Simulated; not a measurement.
# CH6ClFSi2: single points with varied inputs, part 2 of 2

Gaussian basis; the settings change from run to run. Earlier steps stand in the parts before.

## Step 8: HSE06/def2-SVP

Contents of in.yaml:

```yaml
crystal:
  periodic: [false, false, false]
  atoms:
    - {symbol: C, position_ang: [-1.216625, -0.616444, 1.039457]}
    - {symbol: Si, position_ang: [0.389760, 0.270649, 0.759765]}
    - {symbol: F, position_ang: [1.561185, -0.466303, 1.581651]}
    - {symbol: Si, position_ang: [0.970593, 0.283743, -1.515161]}
    - {symbol: Cl, position_ang: [-0.614072, 1.198077, -2.485140]}
    - {symbol: H, position_ang: [-1.491233, -0.595359, 2.096769]}
    - {symbol: H, position_ang: [-1.155153, -1.658186, 0.717489]}
    - {symbol: H, position_ang: [-2.011497, -0.128848, 0.468575]}
    - {symbol: H, position_ang: [0.316733, 1.671265, 1.255128]}
    - {symbol: H, position_ang: [2.197079, 1.065061, -1.813740]}
    - {symbol: H, position_ang: [1.118631, -1.080656, -2.084193]}
basis:
  gaussian: {orbitals: def2-SVP}
hamiltonian: {xc: {name: HSE06}}
output: {forces: true}
```

The run is started by

```sh
dft run in.yaml --threads 4 --pin off --events-out ev --progress --plain --max-ram 10444MiB
```

Output:

```text
Functional definition: HSE06
  name "HSE06"
  cite "Heyd, Scuseria & Ernzerhof, J. Chem. Phys. 118, 8207 (2003) doi:10.1063/1.1564060"
  cite "Krukau, Vydrov, Izmaylov & Scuseria, J. Chem. Phys. 125, 224106 (2006) doi:10.1063/1.2404663"
  cite "Heyd & Scuseria, J. Chem. Phys. 120, 7274 (2004) doi:10.1063/1.1668634"
  cite "Ernzerhof & Perdew, J. Chem. Phys. 109, 3313 (1998) doi:10.1063/1.476928"
  cite "Perdew, Burke & Ernzerhof, Phys. Rev. Lett. 77, 3865 (1996) doi:10.1103/PhysRevLett.77.3865"
  parent pbe
  parameter a = 0.25
  parameter omega = 0.11/bohr
  # The whole range is PBE's own exchange, as in plane waves. The composition of these papers is wPBEh.
  exchange = pbe_x - a*pbe_x_sr(omega) + a*exact_x_sr(omega)
  correlation = pbe_c
1075 factors; integrals over basis functions are off by at most 1.3e-3 eV
108 factors; integrals over basis functions are off by at most 3.2e-7 eV
mean field evaluation 1: about -32100.1548 eV, gradient 4.9e1 eV
mean field evaluation 2: about -32097.0863 eV, gradient 6.0e1 eV
mean field evaluation 4: about -32105.2540 eV, gradient 2.8e0 eV
mean field evaluation 8: about -32105.3468 eV, gradient 1.2e-1 eV
mean field evaluation 16: about -32105.3468 eV, gradient 4.7e-5 eV
mean field -32105.34683388 eV, -1179.8497343596 hartree, gradient 4.7e-5 eV, S^2 0.000000; 0 other end points of the search recorded, 0 dependent functions left out
the calculation of the forces begins
reference -32105.34687110 eV, -1179.8497357273 hartree; 33, 33 occupied and 79, 79 virtual orbitals, 1075 factors
Total energy: -32105.34687110 eV, -1179.8497357273 hartree
Atom 0 at    -1.216625    -0.616444     1.039457 Å, force     0.110321     0.079486    -0.049787 eV/Å
Atom 1 at     0.389760     0.270649     0.759765 Å, force    -0.528760     0.404122    -0.470824 eV/Å
Atom 2 at     1.561185    -0.466303     1.581651 Å, force     0.693853    -0.439077     0.456762 eV/Å
Atom 3 at     0.970593     0.283743    -1.515161 Å, force     0.100028    -0.067886     0.151457 eV/Å
Atom 4 at    -0.614072     1.198077    -2.485140 Å, force    -0.274751     0.149837    -0.122532 eV/Å
Atom 5 at    -1.491233    -0.595359     2.096769 Å, force    -0.072449     0.003633     0.286128 eV/Å
Atom 6 at    -1.155153    -1.658186     0.717489 Å, force     0.014685    -0.287188    -0.081206 eV/Å
Atom 7 at    -2.011497    -0.128848     0.468575 Å, force    -0.210067     0.124053    -0.155860 eV/Å
Atom 8 at     0.316733     1.671265     1.255128 Å, force    -0.012864     0.120207     0.023996 eV/Å
Atom 9 at     2.197079     1.065061    -1.813740 Å, force     0.140102     0.055849    -0.008890 eV/Å
Atom 10 at     1.118631    -1.080656    -2.084193 Å, force     0.039902    -0.143036    -0.029244 eV/Å
Dipole moment:    -0.125535    -0.102784     0.097687 e Å
```

Run time: 1.6 s. Hardware: 4 threads of Intel Xeon at 2.80GHz, shared host; peak memory 0.27 GiB.

Largest force 0.940 eV/Å, dipole 0.91 D.

## Step 9: revPBE/ANO-RCC-VTZP

This run has coordinates scaled by 0.92, D3(BJ) dispersion.

Contents of in.yaml:

```yaml
crystal:
  periodic: [false, false, false]
  atoms:
    - {symbol: C, position_ang: [-1.119295, -0.567128, 0.956301]}
    - {symbol: Si, position_ang: [0.358579, 0.248997, 0.698984]}
    - {symbol: F, position_ang: [1.436290, -0.428999, 1.455119]}
    - {symbol: Si, position_ang: [0.892946, 0.261044, -1.393948]}
    - {symbol: Cl, position_ang: [-0.564946, 1.102231, -2.286328]}
    - {symbol: H, position_ang: [-1.371934, -0.547730, 1.929028]}
    - {symbol: H, position_ang: [-1.062740, -1.525531, 0.660090]}
    - {symbol: H, position_ang: [-1.850577, -0.118541, 0.431089]}
    - {symbol: H, position_ang: [0.291394, 1.537564, 1.154718]}
    - {symbol: H, position_ang: [2.021313, 0.979856, -1.668641]}
    - {symbol: H, position_ang: [1.029141, -0.994203, -1.917458]}
basis:
  gaussian: {orbitals: ANO-RCC-VTZP}
hamiltonian: {xc: {name: revPBE}, dispersion: d3bj}
```

The command is unchanged.

Output:

```text
Functional definition: revPBE
  name "revPBE"
  cite "Zhang & Yang, Phys. Rev. Lett. 80, 890 (1998) doi:10.1103/PhysRevLett.80.890"
  cite "Perdew, Burke & Ernzerhof, Phys. Rev. Lett. 77, 3865 (1996) doi:10.1103/PhysRevLett.77.3865"
  parameter kappa = 1.245
  parameter beta = 0.06672455060314922
  exchange = pbe_x(kappa = kappa, mu = beta*pi^2/3)
  correlation = pbe_c(beta = beta)
1793 factors; their error is unknown
mean field evaluation 1: about -32189.4628 eV, gradient 7.5e1 eV
mean field evaluation 2: about -32175.7389 eV, gradient 1.0e2 eV
mean field evaluation 4: about -32201.1328 eV, gradient 8.5e0 eV
mean field evaluation 8: about -32201.2645 eV, gradient 1.6e-1 eV
mean field evaluation 16: about -32201.2150 eV, gradient 8.3e-5 eV
mean field -32201.21504472 eV, -1183.3728261260 hartree, gradient 8.9e-5 eV, S^2 0.000000; 0 other end points of the search recorded, 0 dependent functions left out
reference -32201.21513508 eV, -1183.3728294465 hartree; 33, 33 occupied and 213, 213 virtual orbitals, 1793 factors
Total energy: -32201.93530131 eV, -1183.3992950674 hartree
Relativity: scalar
```

Run time: 4.1 s. Hardware: 4 threads of Intel Xeon at 2.80GHz, shared host; peak memory 0.52 GiB.

## Step 10: revPBE/STO-3G

This run has D4 dispersion, high accuracy.

Contents of in.yaml:

```yaml
crystal:
  periodic: [false, false, false]
  atoms:
    - {symbol: C, position_ang: [-1.216625, -0.616444, 1.039457]}
    - {symbol: Si, position_ang: [0.389760, 0.270649, 0.759765]}
    - {symbol: F, position_ang: [1.561185, -0.466303, 1.581651]}
    - {symbol: Si, position_ang: [0.970593, 0.283743, -1.515161]}
    - {symbol: Cl, position_ang: [-0.614072, 1.198077, -2.485140]}
    - {symbol: H, position_ang: [-1.491233, -0.595359, 2.096769]}
    - {symbol: H, position_ang: [-1.155153, -1.658186, 0.717489]}
    - {symbol: H, position_ang: [-2.011497, -0.128848, 0.468575]}
    - {symbol: H, position_ang: [0.316733, 1.671265, 1.255128]}
    - {symbol: H, position_ang: [2.197079, 1.065061, -1.813740]}
    - {symbol: H, position_ang: [1.118631, -1.080656, -2.084193]}
basis:
  gaussian: {orbitals: STO-3G}
hamiltonian: {xc: {name: revPBE}, dispersion: d4}
accuracy: high
output: {forces: true}
```

Launched as before.

Output:

```text
Functional definition: revPBE
  name "revPBE"
  cite "Zhang & Yang, Phys. Rev. Lett. 80, 890 (1998) doi:10.1103/PhysRevLett.80.890"
  cite "Perdew, Burke & Ernzerhof, Phys. Rev. Lett. 77, 3865 (1996) doi:10.1103/PhysRevLett.77.3865"
  parameter kappa = 1.245
  parameter beta = 0.06672455060314922
  exchange = pbe_x(kappa = kappa, mu = beta*pi^2/3)
  correlation = pbe_c(beta = beta)
899 factors; integrals over basis functions are off by at most 3.1e-8 eV
mean field evaluation 1: about -31750.8999 eV, gradient 2.9e1 eV
mean field evaluation 2: about -31747.5706 eV, gradient 4.4e1 eV
mean field evaluation 4: about -31753.9985 eV, gradient 2.4e0 eV
mean field evaluation 8: about -31753.9119 eV, gradient 5.4e-2 eV
mean field evaluation 16: about -31753.9119 eV, gradient 2.4e-6 eV
mean field -31753.91187724 eV, -1166.9347379142 hartree, gradient 1.1e-8 eV, S^2 0.000000; 0 other end points of the search recorded, 0 dependent functions left out
the calculation of the forces begins
reference -31753.91188043 eV, -1166.9347380312 hartree; 33, 33 occupied and 10, 10 virtual orbitals, 899 factors
Total energy: -31754.64072048 eV, -1166.9615224089 hartree
Atom 0 at    -1.216625    -0.616444     1.039457 Å, force    -0.190404     0.081716    -0.091065 eV/Å
Atom 1 at     0.389760     0.270649     0.759765 Å, force    -0.094588     1.484894    -1.457514 eV/Å
Atom 2 at     1.561185    -0.466303     1.581651 Å, force     1.448464    -0.951070     1.087766 eV/Å
Atom 3 at     0.970593     0.283743    -1.515161 Å, force     0.957936    -0.699289     1.208316 eV/Å
Atom 4 at    -0.614072     1.198077    -2.485140 Å, force    -0.915571     0.550002    -0.780584 eV/Å
Atom 5 at    -1.491233    -0.595359     2.096769 Å, force    -0.186041    -0.038693     0.428157 eV/Å
Atom 6 at    -1.155153    -1.658186     0.717489 Å, force    -0.045082    -0.457948    -0.109954 eV/Å
Atom 7 at    -2.011497    -0.128848     0.468575 Å, force    -0.397215     0.123721    -0.195801 eV/Å
Atom 8 at     0.316733     1.671265     1.255128 Å, force    -0.142886    -0.326474    -0.202950 eV/Å
Atom 9 at     2.197079     1.065061    -1.813740 Å, force    -0.412218    -0.277262     0.012305 eV/Å
Atom 10 at     1.118631    -1.080656    -2.084193 Å, force    -0.022395     0.510404     0.101324 eV/Å
Dipole moment:     0.267676    -0.233356     0.352550 e Å
```

Wall time 1.8 s (4 threads of Intel Xeon at 2.80GHz, shared host).

Largest force 2.083 eV/Å, dipole 2.40 D.

## Step 11: The runs in one table

| level | charge | multiplicity | geometry | functions | energy (eV) | time |
| --- | --- | --- | --- | --- | --- | --- |
| SPW92/aug-cc-pVDZ | 0 | 3 | shaken | 181 | -31990.977 | 7 s |
| B97M-V/6-31G | 0 | 1 | shaken | 69 | -32117.484 | 3 s |
| wB97/x2c-TZVPPall | 0 | 1 | scaled | 272 | -32208.757 | 5.5 s |
| PBE0-DH/def2-mTZVPP | 0 | 1 | shaken | 154 | -32112.025 | 6 s |
| B3LYP5/STO-3G | 0 | 1 | relaxed | 43 | -31753.837 | 0.5 s |
| wB97X/def2-TZVP | 0 | 1 | relaxed | 209 | -32134.472 | 7 s |
| HSE06/def2-SVP | 0 | 1 | relaxed | 112 | -32105.347 | 1.6 s |
| revPBE/ANO-RCC-VTZP | 0 | 1 | scaled | 246 | -32201.935 | 4.1 s |
| revPBE/STO-3G | 0 | 1 | relaxed | 43 | -31754.641 | 1.8 s |

## Step 12: Outcome

What follows sums up all 2 parts.

| quantity | value |
| --- | --- |
| runs | 9 |
| quickest | B3LYP5/STO-3G, 0.5 s |
| slowest | SPW92/aug-cc-pVDZ, 7 s |
| spread of total energies, same state and geometry | 380.6 eV |
| dipole, same state and geometry | 0.89 to 2.40 D |

SPW92/aug-cc-pVDZ took 14 times as long as B3LYP5/STO-3G. The jobs differ in tasks and options as well as level. The totals spread over 381 eV; they can't be compared across methods or bases. At the PBE0-D4/def2-TZVP geometry and in the same state, runs without warnings or point charges leave forces up to 2.08 eV/Å (revPBE/STO-3G), against 18.7 eV/Å where the atoms were moved. At that geometry and state the dipole changes by 170 % between the lowest and highest value.
